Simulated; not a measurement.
# Cs2InHgCl6: bonding charge in real space

Aim: see in Cs2InHgCl6 how the density differs from that of free atoms, which states sit where, how the density follows a moved atom and how the functional moves the density. The geometry is as listed and is not relaxed.

Computed with an electronic-structure code (DFT PBEsol, scalar-relativistic, plane waves, PAW, unless a step's input says otherwise).

### Step 1. Starting point

Symmetry: Fm-3m, No. 225, cubic system. Conventional cell: a = 10.919 Å, b = 10.919 Å, c = 10.919 Å, α = 90.00°, β = 90.00°, γ = 90.00°. Around Cs (site symmetry -43m) lie 12 Cl at 3.86 Å. In (site symmetry m-3m) has 6 Cl at 2.59 Å in its first shell of neighbours. Hg (site symmetry m-3m) has 6 Cl at 2.87 Å in its first shell of neighbours. Cl (site symmetry 4mm) has 1 In at 2.59 Å and 1 Hg at 2.87 Å and 4 Cs at 3.86 Å in its first shell of neighbours.

Coordinates:

```
CELL_PARAMETERS angstrom
0.00000 5.45946 5.45946
5.45946 0.00000 5.45946
5.45946 5.45946 0.00000
ATOMIC_POSITIONS crystal
Cs 0.75000 0.75000 0.75000
Cs 0.25000 0.25000 0.25000
In 0.00000 0.00000 0.00000
Hg 0.50000 0.50000 0.50000
Cl 0.76314 0.23686 0.23686
Cl 0.23686 0.23686 0.76314
Cl 0.23686 0.76314 0.76314
Cl 0.23686 0.76314 0.23686
Cl 0.76314 0.23686 0.76314
Cl 0.76314 0.76314 0.23686
```

The structure comes from the Materials Project (structure only).

### Step 2. Ground state at the listed geometry

The input, input.yaml:

```yaml
crystal:
  lattice:
    - [0.0, 5.45946, 5.45946]
    - [5.45946, 0.0, 5.45946]
    - [5.45946, 5.45946, 0.0]
  atoms:
    - { symbol: Cs, position: [0.75, 0.75, 0.75] }
    - { symbol: Cs, position: [0.25, 0.25, 0.25] }
    - { symbol: In, position: [0.0, 0.0, 0.0] }
    - { symbol: Hg, position: [0.5, 0.5, 0.5] }
    - { symbol: Cl, position: [0.763139, 0.236861, 0.236861] }
    - { symbol: Cl, position: [0.236861, 0.236861, 0.763139] }
    - { symbol: Cl, position: [0.236861, 0.763139, 0.763139] }
    - { symbol: Cl, position: [0.236861, 0.763139, 0.236861] }
    - { symbol: Cl, position: [0.763139, 0.236861, 0.763139] }
    - { symbol: Cl, position: [0.763139, 0.763139, 0.236861] }
basis:
  ecutwfc: 500
  fft_grid_basis: typed
kpoints:
  mp_grid: { grid: [4, 4, 4] }
hamiltonian:
  xc: pbesol
  pseudopotentials: { kind: paw }
scf:
  occupations: { method: gaussian, width: 0.05 }
output:
  forces: true
  stress: true
  eigenvalues: true
  bader: true
  write_density: true
  volumetric_format: npy
  elf: true
```

Started as:

```sh
dft run input.yaml --threads 2 --pin off --max-ram 4096MiB --backend cpu --events-out ev --progress --plain --runs-dir out
```

Output, cut to the lines that bear on the results:

```text
Warning: RAYON_NUM_THREADS=2 ignored (pool sized by the plan → 2); use --threads N
[...]
Pseudopotentials: kind: paw
Pseudopotential: Cs, paw, valence charge 9, recommended cutoff 420 eV (normal), Cs.paw
Pseudopotential: In, paw, valence charge 13, recommended cutoff 420 eV (normal), In.paw
Pseudopotential: Hg, paw, valence charge 20, recommended cutoff 420 eV (normal), Hg.paw
Pseudopotential: Cl, paw, valence charge 7, recommended cutoff 420 eV (normal), Cl.paw
Functional definition: PBEsol
[...]
Crystal: 10 atoms, lattice volume = 325.446 Å³
Basis set: ecut = 500 eV, 8363 PW (Γ), exchange–correlation on 120×120×120 points (8 copies of the dense FFT grid, shifted against one another)
Bands: 57, of which v1, the nominal top of the filled ones, is band 47 counted from 1 (46 counted from 0)
Symmetry: 48 space group operations
Space group: Fm-3m (ITA 225), of the structure as read, at distance tolerance 6.9e-5 Å
k-points: 8 of 64
[...]
SCF iter   1: F=—  HF=-36743.285443 eV  |F-HF|=—  |Δ(HF+E_count)|=         —  Δρ=4.01e-3  dr2=8.75e-2  ethr=1.77e-3  ⟨swp⟩=10.5  Hψ=2129  notcnv=0  defer=4
[...]
SCF iter   8: F=-36743.263596 eV  HF=-36743.263596 eV  |F-HF|=2.84e-9  |Δ(HF+E_count)|=   8.45e-8  Δρ=2.32e-6  dr2=1.36e-8  ethr=1.08e-10  ⟨swp⟩=13.9  Hψ=2306  notcnv=0
[...]
SCF converged after 8 iterations
Free energy (F): -36743.263596 eV
[...]
E sigma→0 (E₀):  -36743.262415 eV
Entropy (-TS):   -0.002362 eV (-0.236 meV/atom)
Fermi energy:    4.397137 eV
[...]
--- Forces (eV/Å), atoms counted from 1 ---
  atom   1  Cs    -0.00000000    -0.00000000    -0.00000000
  atom   2  Cs     0.00000000     0.00000000     0.00000000
  atom   3  In     0.00000000    -0.00000000    -0.00000000
  atom   4  Hg     0.00000000    -0.00000000    -0.00000000
  atom   5  Cl    -0.06125774     0.00000000    -0.00000000
  atom   6  Cl     0.00000000    -0.00000000    -0.06125774
  atom   7  Cl     0.06125774     0.00000000    -0.00000000
  atom   8  Cl     0.00000000    -0.06125774    -0.00000000
[...]
--- Stress (GPa, compression-positive) ---
       -1.840132      -0.000000       0.000000
        0.000000      -1.840132       0.000000
        0.000000      -0.000000      -1.840132
  P = ⅓ Tr σ = -1.8401 GPa (-18.401 kbar)
--- Band table (eV; the first three rows and the last of 8) ---
[...]
--- Bader charges: 10 sites ---
  site symbol  charge [e]  shift [e]
     0     Cs      0.8857     0.0000
     1     Cs      0.8857     0.0000
     2     In      1.4644     0.0027
     3     Hg      0.5454     0.0000
     4     Cl     -0.6302     0.0004
     5     Cl     -0.6302     0.0004
     6     Cl     -0.6302     0.0004
     7     Cl     -0.6302     0.0004
     8     Cl     -0.6302     0.0004
     9     Cl     -0.6302     0.0004
  estimated error of the sums over rays = 2.8e-4 e
```

It took 61 s on 2 threads of Arm Neoverse N1, shared host; peak memory 0.82 GiB.

### Step 3. The fields of the base run

The maps below are laid out on this run's own conventional cell (a, b, c = 10.919, 10.919, 10.919 Å).

Density in a lattice plane of the grid's cell (edges 10.92 and 10.92 Å, at 0.000 of the third edge), which holds In and Hg and Cl.

Ten even steps from '0' (0.01 e/Å³) to '9' (17.50 e/Å³):
```
210000100002420000100001
000000000000000000000000
000000000000000000000000
000000000000000000000000
000000000000000000000000
000000000000000000000000
000000000000000000000000
000000000000000000000000
420000100001210000100002
950000000003730000000005
420000100001210000100002
000000000000000000000000
000000000000000000000000
000000000000000000000000
000000000000000000000000
000000000000000000000000
000000000000000000000000
000000000000000000000000
210000100002420000100001
730000000005950000000003
```
Columns run along the first of these edges and rows up along the second, over one cell in 24 and 20 even steps from the bottom left corner. Atoms in the plane (fractional): In at (0.00, 0.00), In at (0.50, 0.50), Hg at (0.00, 0.50), Hg at (0.50, 0.00), Cl at (0.24, 0.00), Cl at (0.74, 0.50), Cl at (0.00, 0.24), Cl at (0.50, 0.74), Cl at (0.26, 0.50), Cl at (0.76, 0.00), Cl at (0.00, 0.76), Cl at (0.50, 0.26).

ELF in the same plane.

Ten even steps from '0' (0.00) to '9' (0.88):
```
122499996135553169999422
111159982012321028995111
885002410013331001420058
799500000489998400000599
389710001798389710001798
998400000599799500000489
331001420058885002410013
321028995111111159982012
553169999422122499996135
964178359520002595387146
553169999422122499996135
321028995111111159982012
331001420058885002410013
998400000599799500000489
389710001798389710001798
799500000489998400000599
885002410013331001420058
111159982012321028995111
122499996135553169999422
002595387146964178359520
```
Columns run along the first of these edges and rows up along the second, over one cell in 24 and 20 even steps from the bottom left corner. Atoms in the plane (fractional): In at (0.00, 0.00), In at (0.50, 0.50), Hg at (0.00, 0.50), Hg at (0.50, 0.00), Cl at (0.24, 0.00), Cl at (0.74, 0.50), Cl at (0.00, 0.24), Cl at (0.50, 0.74), Cl at (0.26, 0.50), Cl at (0.76, 0.00), Cl at (0.00, 0.76), Cl at (0.50, 0.26).

Both are smooth fields of the valence electrons: close to the nuclei they are not physical.

The highest ELF values outside the cores: 0.89 beside Cl, off the lines to its neighbours, 0.8 Å from Cl; 0.89 in the shell around Cl, 0.8 Å from Cl.

The reference for the deformation density is the superposition of neutral spherical atoms (taken from a run stopped after its first cycle, not shown).

Deformation density: the crystal less neutral atoms. These are valence pseudo-densities (PAW): inside the atomic spheres they are not the true ones.

Deformation density in a lattice plane of the grid's cell (edges 7.72 and 7.72 Å, at 0.237 of the third edge), which holds Cs and Cl.

Ten even steps from '0' (-50.81 × 10⁻³ e/Å³) to '9' (60.74 × 10⁻³ e/Å³):
```
345565544444455665543222
356677765444456776665322
367548976544456797457533
356403776544445678304654
445633203554445541033564
444678942454444553279765
444567885554433455568875
444445676554433344556765
444444555544433334445555
444344444444444444444444
444444444444444454444444
344444444344445555554443
444444444444456643465544
444443344444456772167654
444443334444446798269865
444444334444445687315875
444444444444344566412565
444344444444434445666665
444444444444444444456654
444444444344444444433433
```
Columns run along the first of these edges and rows up along the second, over one cell in 24 and 20 even steps from the bottom left corner. Atoms in the plane (fractional): Cs at (0.25, 0.25), Cl at (0.76, 0.24), Cl at (0.24, 0.76), Cl at (0.76, 0.76).

**What does the deformation density say about the bonding?**

- Cl–In (2.59 Å): Δρ is +0.04 e/Å³ at the midpoint.
- Cl–Hg (2.87 Å): Δρ is +0.005 e/Å³ at the midpoint, so little bond charge builds up halfway.
- Cl–Cs (3.86 Å): Δρ is about zero at the midpoint, so little bond charge builds up halfway.
- Outside the cores the largest gain is 0.06 e/Å³, 1.0 Å from a Cl nucleus, and the largest loss 0.07 e/Å³, at the edge of the In core regions.
- In all about 0.17 e an atom is rearranged against the free atoms.
- Bader charges: Cs +0.89, In +1.46, Hg +0.55 and Cl −0.63 e.

### Step 4. Densities by energy window

The windows are set from the levels of the base run, in eV from its Fermi level.

input.yaml, as its differences from that of step 2:

```diff
@@ -26,9 +26,28 @@
   occupations: { method: gaussian, width: 0.05 }
+  n_extra_bands: 10
 output:
   forces: true
-  stress: true
+  stress: false
   eigenvalues: true
-  bader: true
-  write_density: true
+  bader: false
+  write_density: false
   volumetric_format: npy
-  elf: true
+  band_densities:
+    - { e_range: [-0.25, 0.25] }
+    - { e_range: [-1.2, 0.0] }
+    - { e_range: [0.0, 1.2] }
+    - { e_range: [-7.13, -4.74] }
+    - { e_range: [-4.74, -2.37] }
+    - { e_range: [-7.14, 0.44] }
+    - { e_range: [-8.04, -7.84] }
+  dos:
+    e_range: [-30, 8]
+    de: 0.02
+    method: { smearing: { sigma: 0.03, scheme: gaussian } }
+    projected: { site_lists: { Cl: [Cl], Cs: [Cs], Hg: [Hg], In: [In] } }
+checkpoint:
+  read: start.run
+  write: ck
+  compress: false
+  write_wavefunctions: false
+  write_every: 100000
```

Started as:

```sh
dft run input.yaml --threads 2 --pin off --max-ram 4096MiB --backend cpu --events-out ev --progress --plain --runs-dir out
```

Output, cut to the lines that bear on the results:

```text
Warning: RAYON_NUM_THREADS=2 ignored (pool sized by the plan → 2); use --threads N
scf.n_extra_bands = 10 over 47 filled bands (N_el = 93.0): the run solves 57 bands
[...]
[... 6 set-up lines as earlier in the session ...]
[...]
Crystal: 10 atoms, lattice volume = 325.446 Å³
Basis set: ecut = 500 eV, 8363 PW (Γ), exchange–correlation on 120×120×120 points (8 copies of the dense FFT grid, shifted against one another)
Bands: 57, of which v1, the nominal top of the filled ones, is band 47 counted from 1 (46 counted from 0)
[...]
  atom   4  Hg     0.00000000    -0.00000000     0.00000000
  atom   5  Cl    -0.06124386    -0.00000000     0.00000000
  atom   6  Cl     0.00000000    -0.00000000    -0.06124386
  atom   7  Cl     0.06124386     0.00000000    -0.00000000
  atom   8  Cl     0.00000000    -0.06124386    -0.00000000
[...]
--- Band table (eV; the first three rows and the last of 8) ---
[...]
--- Band densities, each state counted as filled ---
  window                                       electrons  max residual (eV)  cut levels
  e_range: [-0.25, 0.25]                        0.875000             1.4e-5           0
  e_range: [-1.2, 0]                            0.687500             2.3e-6           0
  e_range: [0, 1.2]                             1.156250             9.6e-5           0
  e_range: [-7.13, -4.74]                      13.687500             7.7e-7           0
  e_range: [-4.74, -2.37]                      29.218750             2.1e-6           0
  e_range: [-7.14, 0.44]                       48.000000             9.6e-5           0
  e_range: [-8.04, -7.84]                      12.000000             7.1e-8           0
```

Wall time 16 s (2 threads of Arm Neoverse N1, shared host); peak memory 0.81 GiB.

| window (eV from the Fermi level) | what it holds | states a cell (as electrons) | main Löwdin character |
| --- | --- | --- | --- |
| −8.04 to −7.84 eV | a separate group of bands | 12.00 | Cs 5p (over 95 %) |
| −7.1 to +0.4 eV | a separate group of bands | 48.00 | Cl 3p (70 %) and Hg 5d (20 %) |
| −7.1 to −4.7 eV | the lower third of the occupied valence band | 13.69 | Hg 5d (65 %) and Cl 3p (20 %) |
| −4.7 to −2.4 eV | the middle third of the occupied valence band | 29.22 | Cl 3p (90 %) |
| −1.2 to 0.0 eV | the filled states just under the Fermi level | 0.69 | Hg 6s (50 %), Cl 3p (30 %) and In 5s (10 %) |
| −0.25 to +0.25 eV | the states at the Fermi level | 0.88 | Hg 6s (50 %) and Cl 3p (35 %) |
| 0.0 to +1.2 eV | the empty states just over the Fermi level | 1.16 | Hg 6s (45 %), Cl 3p (35 %) and In 5s (10 %) |

Density of the states at the Fermi level, scaled to one electron a cell, in a lattice plane of the grid's cell (edges 7.72 and 7.72 Å, at 0.237 of the third edge), which holds Cs and Cl.

Ten even steps from ' ' (0 × 10⁻³ per Å³) to '@' (36.26 × 10⁻³ per Å³):
```
                                                
  ......                            ......      
  ..::==--......              ......--==::..    
    ::==**::::**::            ::++--::**++::..  
      ..--::..@@##..          ..++@@--..--::..  
            --%%%%::            ..++@@++..      
            ..--==::    ......      ::==::      
                        ....::....              
                          ........              
                            ......              
                                                
                                ..              
                              ..==**==..        
                              ..**@@@@**::      
                                ::--..::::      
                                    ::==..      
                                    ::++++::    
                                    ..::--::..  
                                        ......  
                                                
```
Columns run along the first of these edges and rows up along the second, over one cell in 24 and 20 even steps from the bottom left corner. Atoms in the plane (fractional): Cs at (0.25, 0.25), Cl at (0.76, 0.24), Cl at (0.24, 0.76), Cl at (0.76, 0.76).

Löwdin projections on the PAW files' atomic orbitals give Hg 6s (50 %) and Cl 3p (35 %). In space (atomic cells sized by Bader volumes) the density divides as Cl about 55 %, Hg about 40 %, In little and Cs little. 

### Step 5. Moving Cl7 by 0.10 Å

The shift is (-0.048, 0.051, 0.072) Å; all periodic copies of the atom move with it.

input.yaml, as its differences from that of step 2:

```diff
@@ -12,3 +12,3 @@
     - { symbol: Cl, position: [0.236861, 0.236861, 0.763139] }
-    - { symbol: Cl, position: [0.236861, 0.763139, 0.763139] }
+    - { symbol: Cl, position: [0.2524525861, 0.7606818639, 0.7568108288] }
     - { symbol: Cl, position: [0.236861, 0.763139, 0.236861] }
@@ -33,2 +33 @@
   volumetric_format: npy
-  elf: true
```

Started as:

```sh
dft run input.yaml --threads 2 --pin off --max-ram 4096MiB --backend cpu --events-out ev --progress --plain --runs-dir out
```

Output, cut to the lines that bear on the results:

```text
Warning: RAYON_NUM_THREADS=2 ignored (pool sized by the plan → 2); use --threads N
[...]
[... 6 set-up lines as earlier in the session ...]
[...]
Crystal: 10 atoms, lattice volume = 325.446 Å³
Basis set: ecut = 500 eV, 8363 PW (Γ), exchange–correlation on 120×120×120 points (8 copies of the dense FFT grid, shifted against one another)
Bands: 57, of which v1, the nominal top of the filled ones, is band 47 counted from 1 (46 counted from 0)
Symmetry: 1 space group operations
[...]
  atom   4  Hg    -0.00996067    -0.00411188    -0.00584124
  atom   5  Cl    -0.04596223    -0.00086395    -0.00121953
  atom   6  Cl     0.00182442    -0.00296437    -0.05027712
  atom   7  Cl     0.22436448    -0.04294797    -0.06071575
  atom   8  Cl    -0.00523534    -0.05960240    -0.00417051
[...]
--- Stress (GPa, compression-positive) ---
       -1.978933       0.033128       0.047030
        0.033128      -1.860718       0.001259
        0.047030       0.001259      -1.860728
  P = ⅓ Tr σ = -1.9001 GPa (-19.001 kbar)
--- Band table (eV; the first three rows and the last of 36) ---
[...]
--- Bader charges: 10 sites ---
  site symbol  charge [e]  shift [e]
     0     Cs      0.8855     0.0000
     1     Cs      0.8857     0.0000
     2     In      1.4563     0.0026
     3     Hg      0.5508     0.0000
     4     Cl     -0.6305     0.0004
     5     Cl     -0.6296     0.0004
     6     Cl     -0.6297     0.0004
     7     Cl     -0.6296     0.0004
     8     Cl     -0.6295     0.0004
     9     Cl     -0.6294     0.0004
  estimated error of the sums over rays = 2.7e-4 e
```

Run time: 2.1 min. Hardware: 2 threads of Arm Neoverse N1, shared host; peak memory 1 GiB.

Change of the density less the rigid motion of the neutral atom's own density.

About 0.06 e is rearranged in the cell. The largest gain outside the cores, 0.02 e/Å³, lies at the edge of the Cl core regions, and the largest loss, 0.02 e/Å³, at the edge of the Cl core regions.

The force on it changes by 0.14 eV/Å along the move, against it: a stiffness of about 1.4 eV/Å² for this sublattice shift.

[end of part 1 of 2]
